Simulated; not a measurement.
# CuH4O2F2: one candidate structure, part 2 of 3

Where does CuH4O2F2 go from the start given, structure listed in a database for this formula (C2/m, No. 12)?

DFT PBE, scalar-relativistic, plane waves, PAW. Earlier steps stand in the parts before.

## 3. Full relaxation

The input, input.yaml:

```yaml
crystal:
  lattice:
    - [3.408317, -3.668836, 0.0]
    - [3.408317, 3.668836, 0.0]
    - [-1.202813, 0.0, 3.156029]
  atoms:
    - { symbol: Cu, position: [0.0, 0.0, 0.0], spin: 0.78 }
    - { symbol: H, position: [0.228931, 0.551416, 0.79725] }
    - { symbol: H, position: [0.551416, 0.228931, 0.79725] }
    - { symbol: H, position: [0.771069, 0.448584, 0.20275] }
    - { symbol: H, position: [0.448584, 0.771069, 0.20275] }
    - { symbol: O, position: [0.260431, 0.739569, 0.0] }
    - { symbol: O, position: [0.739569, 0.260431, 0.0] }
    - { symbol: F, position: [0.766702, 0.766702, 0.455139] }
    - { symbol: F, position: [0.233298, 0.233298, 0.544861] }
basis:
  ecutwfc: 420
kpoints:
  mp_grid: { grid: [6, 6, 8] }
hamiltonian:
  xc: pbe
scf:
  occupations: { method: gaussian, width: 0.02 }
output:
  forces: true
  stress: true
  eigenvalues: true
  populations: true
magnetization:
  spin_polarized: true
relax:
  adjacent_minimum: "off"
  f_tol: 0.01
  max_steps: 80
  cell: { stress_tol: 0.05 }
```

Command:

```bash
dft run input.yaml --threads 1 --pin off --max-ram 2560MiB --backend cpu --events-out ev --progress --plain --runs-dir out
```

Output:

```text
Warning: RAYON_NUM_THREADS=1 ignored (pool sized by the plan → 1); use --threads N
Engine: dft, aarch64-unknown-linux-gnu
Pseudopotentials: kind: paw
Pseudopotential: Cu, paw, valence charge 19, recommended cutoff 420 eV (normal), Cu.paw
Pseudopotential: H, paw, valence charge 1, recommended cutoff 420 eV (normal), H.paw
Pseudopotential: O, paw, valence charge 6, recommended cutoff 420 eV (normal), O.paw
Pseudopotential: F, paw, valence charge 7, recommended cutoff 420 eV (normal), F.paw
Functional definition: PBE
  parameter kappa = 0.804
  parameter beta = 0.06672455060314922
  exchange = pbe_x(kappa = kappa, mu = beta*pi^2/3)
  correlation = pbe_c(beta = beta)
Crystal: 9 atoms, lattice volume = 78.929 Å³
Basis set: ecut = 420 eV, 1555 PW (Γ), exchange–correlation on 72×72×48 points (8 copies of the dense FFT grid, shifted against one another)
Bands: 34, of which v1, the nominal top of the filled ones, is band 25 counted from 1 (24 counted from 0)
Symmetry: 4 space group operations
Space group: C2/m (ITA 12), of the structure as read, at distance tolerance 4.3e-5 Å
Magnetic group: BNS 12.58 (UNI 65), of the structure as read, at distance tolerance 4.3e-5 Å
k-points: 89 of 288
Non-local potential: Cu, projectors of the file, l = 0: 3, l = 1: 2, l = 2: 3, l = 3: 1
Non-local potential: H, projectors of the file, l = 0: 2, l = 1: 1
Non-local potential: O, projectors of the file, l = 0: 2, l = 1: 2, l = 2: 1
Non-local potential: F, projectors of the file, l = 0: 2, l = 1: 2, l = 2: 1
PAW form: soft (Blöchl's): semilocal exchange-correlation on the pseudo side does not see the compensation charge
PAW one-centre angular grid: Cu, 590 points (default); XC on 64 Gauss nodes
PAW one-centre angular grid: H, 110 points (default); XC on 64 Gauss nodes
PAW one-centre angular grid: O, 110 points (default); XC on 64 Gauss nodes
PAW one-centre angular grid: F, 110 points (default); XC on 64 Gauss nodes
Initial density: superposition of atomic densities (chi_scale 0.1, normalization cell, long waves kept (reshape's long-wave potential 0.25 eV rms))
Starting moments: Σ|m| = 0.78 μB on 1 of 9 sites
Initial wavefunctions: pseudopotential atomic-orbital guess
Functional: x = pbe(κ = 0.804, μ = 0.2195149727645171), c = pbe(β = 0.06672455060314922)
SCF iter   1: F=—  HF=-9453.912724 eV  |F-HF|=—  |Δ(HF+E_count)|=         —  Δρ=1.77e-1 (↑1.09e-1 ↓1.77e-1)  dr2=5.58e1  dr2_m=1.32e0  M=0.109 μB ∫|m|=0.120 μB  β_m=0.30  ethr=3.10e-3  ⟨swp⟩=6.1  Hψ=26820  notcnv=0
preconditioner: auto → Kerker (q_TF=auto, 2.520 Å⁻¹)  [metal: Δε(μ)=0.001 eV  Ē_g=18.854 eV  σ=0.020 eV  W_gap=0.04  n_scr=16 (ndim 8)  ℏωp=26.8 eV  f_vac=0.049  D(μ)=13.41/eV (n_scr^D=222)]
spin=Collinear: Kerker preconditioning applied to the charge; magnetization (m = ρ↑ − ρ↓) channel mixes plain (no charge-response kernel on spin).
SCF iter   2: F=—  HF=-9442.570600 eV  |F-HF|=—  |Δ(HF+E_count)|=    1.13e1  Δρ=6.62e-2 (↑3.48e-2 ↓6.62e-2)  dr2=9.12e0  dr2_m=3.74e-1  M=0.307 μB ∫|m|=0.320 μB  β_m=0.30  ethr=3.10e-3  ⟨swp⟩=3.2  Hψ=15833  notcnv=0  defer=768
SCF iter   3: F=—  HF=-9440.767894 eV  |F-HF|=—  |Δ(HF+E_count)|=    1.80e0  Δρ=2.82e-2 (↑2.48e-2 ↓2.82e-2)  dr2=2.32e0  dr2_m=6.24e-2  M=0.418 μB ∫|m|=0.438 μB  β_m=0.30  ethr=3.10e-3  ⟨swp⟩=3.0  Hψ=10219  notcnv=0  defer=788
SCF iter   4: F=—  HF=-9440.326670 eV  |F-HF|=—  |Δ(HF+E_count)|=   4.41e-1  Δρ=1.37e-2 (↑1.06e-2 ↓1.37e-2)  dr2=6.67e-1  dr2_m=2.23e-2  M=0.525 μB ∫|m|=0.547 μB  β_m=1.00  ethr=3.10e-3  ⟨swp⟩=2.4  Hψ=12877  notcnv=0  defer=773
SCF iter   5: F=—  HF=-9440.531921 eV  |F-HF|=—  |Δ(HF+E_count)|=   2.05e-1  Δρ=3.60e-2 (↑1.06e-2 ↓3.60e-2)  dr2=6.12e-1  dr2_m=2.61e-1  M=0.849 μB ∫|m|=0.889 μB  β_m=1.00  ethr=1.36e-3  ⟨swp⟩=3.1  Hψ=9557  notcnv=0  defer=773
SCF iter   6: F=—  HF=-9440.499207 eV  |F-HF|=—  |Δ(HF+E_count)|=   3.27e-2  Δρ=1.97e-2 (↑7.23e-3 ↓1.97e-2)  dr2=3.34e-1  dr2_m=4.63e-2  M=1.000 μB ∫|m|=1.052 μB  β_m=1.00  ethr=1.25e-3  ⟨swp⟩=2.1  Hψ=8403  notcnv=0  defer=766
SCF iter   7: F=—  HF=-9440.466397 eV  |F-HF|=—  |Δ(HF+E_count)|=   3.28e-2  Δρ=3.44e-3 (↑3.44e-3 ↓3.34e-3)  dr2=3.19e-2  dr2_m=1.19e-3  M=1.000 μB ∫|m|=1.060 μB  β_m=0.30  ethr=6.82e-4  ⟨swp⟩=2.0  Hψ=7023  notcnv=0  defer=766
Mixer restart at iter 7: flushing history
spin-set hold released at iteration 7 (site moments contracting): the magnetisation degrees of freedom join the quasi-Newton model from the next iteration; the mixer history was flushed
SCF iter   8: F=—  HF=-9440.528145 eV  |F-HF|=—  |Δ(HF+E_count)|=   6.17e-2  Δρ=2.54e-3 (↑2.54e-3 ↓2.47e-3)  dr2=2.24e-2  dr2_m=4.54e-4  M=1.000 μB ∫|m|=1.063 μB  β_m=0.65  ethr=6.52e-5  ⟨swp⟩=2.1  Hψ=9650  notcnv=0  defer=771
SCF iter   9: F=—  HF=-9440.604696 eV  |F-HF|=—  |Δ(HF+E_count)|=   7.66e-2  Δρ=3.11e-3 (↑2.19e-3 ↓3.11e-3)  dr2=1.72e-2  dr2_m=2.92e-4  M=1.000 μB ∫|m|=1.072 μB  β_m=0.62  ethr=4.57e-5  ⟨swp⟩=3.0  Hψ=11323  notcnv=0  defer=771
SCF iter  10: F=—  HF=-9440.603413 eV  |F-HF|=—  |Δ(HF+E_count)|=   1.28e-3  Δρ=6.99e-4 (↑6.99e-4 ↓6.90e-4)  dr2=4.12e-3  dr2_m=4.77e-5  M=1.000 μB ∫|m|=1.074 μB  β_m=0.81  ethr=3.51e-5  ⟨swp⟩=2.0  Hψ=9329  notcnv=0  defer=772
SCF iter  11: F=—  HF=-9440.604580 eV  |F-HF|=—  |Δ(HF+E_count)|=   1.17e-3  Δρ=7.81e-4 (↑7.81e-4 ↓7.33e-4)  dr2=2.41e-3  dr2_m=2.27e-6  M=1.000 μB ∫|m|=1.075 μB  β_m=0.72  ethr=8.42e-6  ⟨swp⟩=2.0  Hψ=9089  notcnv=0  defer=772
SCF iter  12: F=—  HF=-9440.604367 eV  |F-HF|=—  |Δ(HF+E_count)|=   2.13e-4  Δρ=4.26e-4 (↑2.97e-4 ↓4.26e-4)  dr2=7.53e-4  dr2_m=9.25e-6  M=1.000 μB ∫|m|=1.075 μB  β_m=0.86  ethr=4.91e-6  ⟨swp⟩=2.0  Hψ=9116  notcnv=0  defer=772
SCF iter  13: F=—  HF=-9440.604485 eV  |F-HF|=—  |Δ(HF+E_count)|=   1.18e-4  Δρ=1.86e-4 (↑1.70e-4 ↓1.86e-4)  dr2=1.04e-4  dr2_m=5.03e-7  M=1.000 μB ∫|m|=1.075 μB  β_m=0.91  ethr=1.54e-6  ⟨swp⟩=2.0  Hψ=9091  notcnv=0  defer=772
SCF iter  14: F=—  HF=-9440.604491 eV  |F-HF|=—  |Δ(HF+E_count)|=   6.51e-6  Δρ=1.37e-4 (↑1.36e-4 ↓1.37e-4)  dr2=3.50e-5  dr2_m=2.87e-7  M=1.000 μB ∫|m|=1.075 μB  β_m=0.73  ethr=2.12e-7  ⟨swp⟩=2.0  Hψ=9032  notcnv=0  defer=772
SCF iter  15: F=—  HF=-9440.604459 eV  |F-HF|=—  |Δ(HF+E_count)|=   3.24e-5  Δρ=3.62e-5 (↑1.94e-5 ↓3.62e-5)  dr2=1.36e-6  dr2_m=2.15e-7  M=1.000 μB ∫|m|=1.075 μB  β_m=0.87  ethr=7.14e-8  ⟨swp⟩=2.0  Hψ=8804  notcnv=0  defer=772
SCF iter  16: F=—  HF=-9440.604460 eV  |F-HF|=—  |Δ(HF+E_count)|=   1.64e-6  Δρ=1.22e-5 (↑8.02e-6 ↓1.22e-5)  dr2=3.68e-7  dr2_m=1.21e-8  M=1.000 μB ∫|m|=1.075 μB  β_m=0.93  ethr=2.78e-9  ⟨swp⟩=2.0  Hψ=8217  notcnv=0  defer=772
iter 17 did not close the SCF: its close was put off until two iterations running show no level that it waits for move by more than its bar (scf_convergence_deferred on its scf_iter line)
SCF iter  17: F=-9440.604461 eV  HF=-9440.604461 eV  |F-HF|=1.75e-8  |Δ(HF+E_count)|=   2.79e-7  Δρ=5.55e-6 (↑2.95e-6 ↓5.55e-6)  dr2=6.33e-8  dr2_m=2.98e-9  M=1.000 μB ∫|m|=1.075 μB  β_m=0.97  ethr=2.04e-10  ⟨swp⟩=9.5  Hψ=31835  notcnv=0
iter 18 did not close the SCF: its close was put off until two iterations running show no level that it waits for move by more than its bar (scf_convergence_deferred on its scf_iter line)
SCF iter  18: F=-9440.604461 eV  HF=-9440.604461 eV  |F-HF|=2.25e-9  |Δ(HF+E_count)|=   3.16e-8  Δρ=2.46e-6 (↑1.85e-6 ↓2.46e-6)  dr2=1.66e-8  dr2_m=1.78e-10  M=1.000 μB ∫|m|=1.075 μB  β_m=0.98  ethr=1.29e-10  ⟨swp⟩=2.1  Hψ=19287  notcnv=0
SCF iter  19: F=-9440.604461 eV  HF=-9440.604461 eV  |F-HF|=6.73e-10  |Δ(HF+E_count)|=   3.00e-9  Δρ=6.62e-7 (↑4.99e-7 ↓6.62e-7)  dr2=1.47e-9  dr2_m=2.29e-11  M=1.000 μB ∫|m|=1.075 μB  ethr=3.39e-11  ⟨swp⟩=2.9  Hψ=20481  notcnv=0
SCF 1 converged in 19 iterations: F = -9440.604461 eV  dr2 = 1.47e-9
relax step   1: F+E_penalty+E_count = -9440.60446062 eV  Δ(F+E_penalty+E_count) = +0.000e0 eV  max|allowed force component| = 1.436e-1 eV/Å  Δτ_max = 0.0000 Å  P = +0.908 GPa  Ω = 78.929 Å³  (19 SCF iters, dr2 threshold 1.00e-7 eV, accepted)
[... from here on, the SCF cycles and remarks between the steps are left out, and one step in 2 is shown ...]
relax step   2: F+E_penalty+E_count = -9440.60834875 eV  Δ(F+E_penalty+E_count) = -3.888e-3 eV  max|allowed force component| = 1.130e-1 eV/Å  Δτ_max = 0.0132 Å  P = +0.032 GPa  Ω = 81.028 Å³  energy of the carried Pulay correction = -1.081e-2 eV  (7 SCF iters, dr2 threshold 9.00e-7 eV, accepted)
relax step   4: F+E_penalty+E_count = -9440.60775346 eV  Δ(F+E_penalty+E_count) = -1.157e-3 eV  max|allowed force component| = 3.310e-2 eV/Å  Δτ_max = 0.0085 Å  P = +0.006 GPa  Ω = 82.188 Å³  energy of the carried Pulay correction = -1.667e-2 eV  (6 SCF iters, dr2 threshold 9.00e-7 eV, accepted)
relax step   6: F+E_penalty+E_count = -9440.60865600 eV  Δ(F+E_penalty+E_count) = +2.126e-4 eV  max|allowed force component| = 3.272e-2 eV/Å  Δτ_max = 0.0095 Å  P = -0.086 GPa  Ω = 82.131 Å³  energy of the carried Pulay correction = -1.639e-2 eV  (7 SCF iters, dr2 threshold 4.44e-8 eV, accepted)
relax step   8: F+E_penalty+E_count = -9440.63304480 eV  Δ(F+E_penalty+E_count) = -2.418e-2 eV  max|allowed force component| = 5.922e-3 eV/Å  Δτ_max = 0.0000 Å  P = +0.450 GPa  Ω = 82.104 Å³  stress off target by 8.88e-1 GPa  SCF on the basis re-selected at this cell (its energy is not comparable with the rows above)  (10 SCF iters)
relax step  10: F+E_penalty+E_count = -9440.62602286 eV  Δ(F+E_penalty+E_count) = +4.905e-3 eV  max|allowed force component| = 1.817e-2 eV/Å  Δτ_max = 0.0108 Å  P = +0.033 GPa  Ω = 84.451 Å³  energy of the carried Pulay correction = -1.382e-2 eV  (7 SCF iters, dr2 threshold 3.44e-7 eV, accepted)
relax step  12: F+E_penalty+E_count = -9440.62646888 eV  Δ(F+E_penalty+E_count) = -4.630e-4 eV  max|allowed force component| = 2.694e-3 eV/Å  Δτ_max = 0.0039 Å  P = -0.005 GPa  Ω = 84.399 Å³  energy of the carried Pulay correction = -1.347e-2 eV  (6 SCF iters, dr2 threshold 7.10e-9 eV, accepted)
relax step  14: F+E_penalty+E_count = -9440.64004820 eV  Δ(F+E_penalty+E_count) = +3.125e-3 eV  max|allowed force component| = 3.236e-2 eV/Å  Δτ_max = 0.0045 Å  P = +0.061 GPa  Ω = 85.313 Å³  energy of the carried Pulay correction = -5.142e-3 eV  (7 SCF iters, dr2 threshold 5.14e-7 eV, accepted)
relax step  16: F+E_penalty+E_count = -9440.63830549 eV  Δ(F+E_penalty+E_count) = +1.743e-3 eV  max|allowed force component| = 1.178e-2 eV/Å  Δτ_max = 0.0050 Å  P = +0.023 GPa  Ω = 85.684 Å³  energy of the carried Pulay correction = -7.262e-3 eV  (9 SCF iters, accepted)
relax step  18: F+E_penalty+E_count = -9440.64679293 eV  Δ(F+E_penalty+E_count) = -9.494e-3 eV  max|allowed force component| = 1.769e-3 eV/Å  Δτ_max = 0.0000 Å  P = +0.061 GPa  Ω = 85.870 Å³  stress off target by 2.44e-1 GPa  SCF on the basis re-selected at this cell (its energy is not comparable with the rows above)  (7 SCF iters)
relax step  20: F+E_penalty+E_count = -9440.64351674 eV  Δ(F+E_penalty+E_count) = +1.984e-3 eV  max|allowed force component| = 2.399e-3 eV/Å  Δτ_max = 0.0044 Å  P = +0.027 GPa  Ω = 86.616 Å³  energy of the carried Pulay correction = -4.034e-3 eV  (7 SCF iters, dr2 threshold 7.02e-8 eV, accepted)
relax step  22: F+E_penalty+E_count = -9440.64793660 eV  Δ(F+E_penalty+E_count) = -5.319e-3 eV  max|allowed force component| = 2.627e-3 eV/Å  Δτ_max = 0.0000 Å  P = +0.025 GPa  Ω = 86.789 Å³  stress off target by 1.33e-1 GPa  SCF on the basis re-selected at this cell (its energy is not comparable with the rows above)  (7 SCF iters)
relax step  24: F+E_penalty+E_count = -9440.64514697 eV  Δ(F+E_penalty+E_count) = +8.244e-4 eV  max|allowed force component| = 2.581e-3 eV/Å  Δτ_max = 0.0011 Å  P = -0.020 GPa  Ω = 87.365 Å³  energy of the carried Pulay correction = -3.069e-3 eV  (8 SCF iters, accepted)
relax step  26: F+E_penalty+E_count = -9440.64715752 eV  Δ(F+E_penalty+E_count) = +1.276e-3 eV  max|allowed force component| = 3.828e-3 eV/Å  Δτ_max = 0.0006 Å  P = +0.003 GPa  Ω = 87.625 Å³  energy of the carried Pulay correction = -1.361e-3 eV  (6 SCF iters, dr2 threshold 1.27e-8 eV, accepted)
relax step  27: F+E_penalty+E_count = -9440.64863853 eV  Δ(F+E_penalty+E_count) = -1.481e-3 eV  max|allowed force component| = 3.699e-3 eV/Å  Δτ_max = 0.0000 Å  P = +0.008 GPa  Ω = 87.625 Å³  stress off target by 4.78e-2 GPa  SCF on the basis re-selected at this cell (its energy is not comparable with the rows above)  (6 SCF iters)
[... 1 line left out ...]
SCF converged after 6 iterations
Magnetization: 1.0000 μB (25.0000 up, 24.0000 down)
Absolute magnetization: 1.0679 μB (∫|ρ↑−ρ↓|, with the PAW one-centre terms)
Spin contamination: 0.0009 ħ² per cell (⟨S²⟩ above its minimum at these occupations)
Per-site moments (μB) at R_I (Å): [(0.7090682091301802, 0.7920837203720156), (0.0015617472777586777, 0.410262072322912), (0.0015617472777587583, 0.4102620723229122), (0.0015617472777587035, 0.41026207232291123), (0.0015617472777587713, 0.4102620723229113), (0.026280031563587363, 0.4102620723229113), (0.02628003156358739, 0.41026207232291123), (0.07475305897720241, 0.6751396583679969), (0.07475305897720233, 0.6751396583679967)]
Free energy (F): -9440.648639 eV
Harris-Foulkes:  -9440.648639 eV  (|F-HF|=2.66e-9)
Internal energy: -9440.648639 eV  (E = F + TS)
E sigma→0 (E₀):  -9440.648639 eV
Fermi energy:    1.847702 eV
--- Per-component energies (eV) ---
  E_band       = -843.173546
  E_kinetic    = 1111.373121
  E_local      = -8873.570913  (includes V_loc(G=0)·N_el)
  E_nonlocal   = 639.362094
  E_hartree    = 3740.421171
  E_xc         = -427.915707
  E_vxc        = -548.406131  (∫ρ·V_xc dr)
  E_paw        = -2380.543148  (= ΣΔE_a)
  E_vpaw       = -652.779128  (= ΣTr[D̂ρ^β])
  E_aug_tail   = 0.005122  (compensation charges beyond the density's cutoff)
  E_ewald      = -3249.780378
  E_smearing   = -0.000000  (= −TS)
  E_closure    = -0.000000  (closes the sum)
  Σ components = -9440.648639   (vs F -9440.648639, Δ=0.00e0)
--- Forces (eV/Å), atoms counted from 1 ---
  atom   1  Cu    -0.00000000     0.00000000     0.00000000
  atom   2  H      0.00176596    -0.00222593     0.00181041
  atom   3  H      0.00176596     0.00222593     0.00181041
  atom   4  H     -0.00176596     0.00222593    -0.00181041
  atom   5  H     -0.00176596    -0.00222593    -0.00181041
  atom   6  O     -0.00000000     0.00369861     0.00000000
  atom   7  O      0.00000000    -0.00369861     0.00000000
  atom   8  F     -0.00023427    -0.00000000    -0.00148487
  atom   9  F      0.00023427     0.00000000     0.00148487
  max |Σ_I F_I| component: 2.17e-19 eV/Å
--- Stress (GPa, compression-positive) ---
        0.027766       0.000000      -0.029437
        0.000000      -0.007055      -0.000000
       -0.029437      -0.000000       0.004655
  P = ⅓ Tr σ = 0.0085 GPa (0.085 kbar)
--- Band table (eV; the first three rows and the last of 178) ---
[... 4 lines left out ...]
--- Relaxed structure (21 steps of the walk, 20 accepted, 6 SCFs on fresh bases) ---
  F+E_penalty+E_count = -9440.64863853 eV   max|allowed force component| = 3.699e-3 eV/Å   (the final SCF, on the basis selected at the relaxed cell)
  cell:  # Å, volume = 87.6250 Å³
    - [3.6587953964483972, -3.689840735143017, -0.18831759938501635]
    - [3.6587953964483972, 3.689840735143017, -0.1883175993850164]
    - [-1.4655862327529334, -2.0289932299920138e-17, 3.3207156387417514]
  atoms:
    - { symbol: Cu, position: [5.1129054393161493e-23, 1.9957459838245066e-20, -1.335964207517755e-19] }
    - { symbol: H, position: [0.22695341377787165, 0.5510871185613284, 0.798683833217063] }
    - { symbol: H, position: [0.5510871185613284, 0.22695341377787165, 0.7986838332170629] }
    - { symbol: H, position: [0.7730465862221283, 0.44891288143867136, 0.20131616678293687] }
    - { symbol: H, position: [0.44891288143867136, 0.7730465862221283, 0.20131616678293687] }
    - { symbol: O, position: [0.2602013333785784, 0.7397986666214218, 6.938893903907228e-18] }
    - { symbol: O, position: [0.7397986666214218, 0.2602013333785784, -6.938893903907228e-18] }
    - { symbol: F, position: [0.7692516112466454, 0.7692516112466454, 0.4607952082915866] }
    - { symbol: F, position: [0.23074838875335452, 0.23074838875335452, 0.5392047917084135] }
--- Löwdin populations: 9 sites ---
  site symbol       q [e]    m [muB]
     0     Cu     17.7300     0.6500
     1      H      0.5960     0.0003
     2      H      0.5960     0.0003
     3      H      0.5960     0.0003
     4      H      0.5960     0.0003
     5      O      6.7057     0.0758
     6      O      6.7057     0.0758
     7      F      7.5882     0.0931
     8      F      7.5882     0.0931
  spilling = 0.006088 (of n_electrons = 49.000000)
```

It took 13 min on 1 thread of Arm Neoverse V2, shared host; peak memory 0.64 GiB.

The steps of the relaxation:

| step | energy from step 1 (eV/cell) | largest force component (eV/Å) | pressure (GPa) | volume (Å³) |
| --- | --- | --- | --- | --- |
| 1 | 0.0000 | 0.1436 | 0.91 | 78.93 |
| 2 | -0.0039 | 0.1130 | 0.03 | 81.03 |
| 3 | -0.0021 | 0.0834 | -0.21 | 82.15 |
| 4 | -0.0033 | 0.0331 | 0.01 | 82.19 |
| 5 | -0.0044 | 0.0065 | 0.07 | 82.08 |
| 6 | -0.0042 | 0.0327 | -0.09 | 82.13 |
| 7 | -0.0044 | 0.0082 | 0.00 | 82.10 |
| 8 | -0.0286 | 0.0059 | 0.45 | 82.10 |
| 9 | -0.0265 | 0.0271 | 0.15 | 83.43 |
| 10 | -0.0216 | 0.0182 | 0.03 | 84.45 |
| 11 | -0.0215 | 0.0107 | -0.02 | 84.46 |
| 12 | -0.0220 | 0.0027 | -0.01 | 84.40 |
| 13 | -0.0387 | 0.0028 | 0.14 | 84.40 |
| 14 | -0.0356 | 0.0324 | 0.06 | 85.31 |
| 15 | -0.0251 | 0.5123 | 0.67 | 85.85 |
| 16 | -0.0338 | 0.0118 | 0.02 | 85.68 |
| 17 | -0.0328 | 0.0026 | 0.01 | 85.87 |
| 18 | -0.0423 | 0.0018 | 0.06 | 85.87 |
| 19 | -0.0410 | 0.0102 | 0.02 | 86.19 |
| 20 | -0.0391 | 0.0024 | 0.03 | 86.62 |
| 21 | -0.0382 | 0.0023 | 0.00 | 86.79 |
| 22 | -0.0435 | 0.0026 | 0.03 | 86.79 |
| 23 | -0.0415 | 0.0018 | 0.02 | 87.21 |
| 24 | -0.0407 | 0.0026 | -0.02 | 87.37 |
| 25 | -0.0440 | 0.0030 | -0.01 | 87.37 |
| 26 | -0.0427 | 0.0038 | 0.00 | 87.63 |
| 27 | -0.0442 | 0.0037 | 0.01 | 87.63 |

Step 1 is the start. Steps 8, 13, 18, 22, 25, 27 each repeat the geometry before them on a plane-wave basis chosen anew, so the energy can jump there without any move. Step 15 was tried and not accepted. The walk judges its steps with a correction for the finite basis (Pulay term) that this column leaves out, so accepted steps can climb here and lower ones be refused.

Lengths and angles in the start's conventional setting:

|  | before | after | change |
| --- | --- | --- | --- |
| a (Å) | 6.817 | 7.327 | +7.5 % |
| b (Å) | 7.338 | 7.380 | +0.6 % |
| c (Å) | 3.377 | 3.630 | +7.5 % |
| β (°) | 110.86 | 116.76 | +5.3 % |
| volume (Å³/atom) | 8.77 | 9.74 | +11.0 % |
| shortest distance (Å) | 0.997 | 0.995 | -0.3 % |
| space group (0.01 Å) | C2/m | C2/m | same |

The end holds layers, chains or molecules that no bond joins, and this functional has no dispersion term, so the space between them comes out too large.

The run keeps the 4 symmetry operations of the start, so it could not have lowered the symmetry.

By site:

| atom | moment in the atom's sphere (μB) | Löwdin electrons |
| --- | --- | --- |
| Cu1 | 0.71 | 17.73 |
| H2 | 0.00 | 0.60 |
| H3 | 0.00 | 0.60 |
| H4 | 0.00 | 0.60 |
| H5 | 0.00 | 0.60 |
| O6 | 0.03 | 6.71 |
| O7 | 0.03 | 6.71 |
| F8 | 0.07 | 7.59 |
| F9 | 0.07 | 7.59 |

The Löwdin counts miss 0.30 of the 49 electrons, which the atomic orbitals do not span, so they are no charges.

(Part 2 of 3 ends here.)
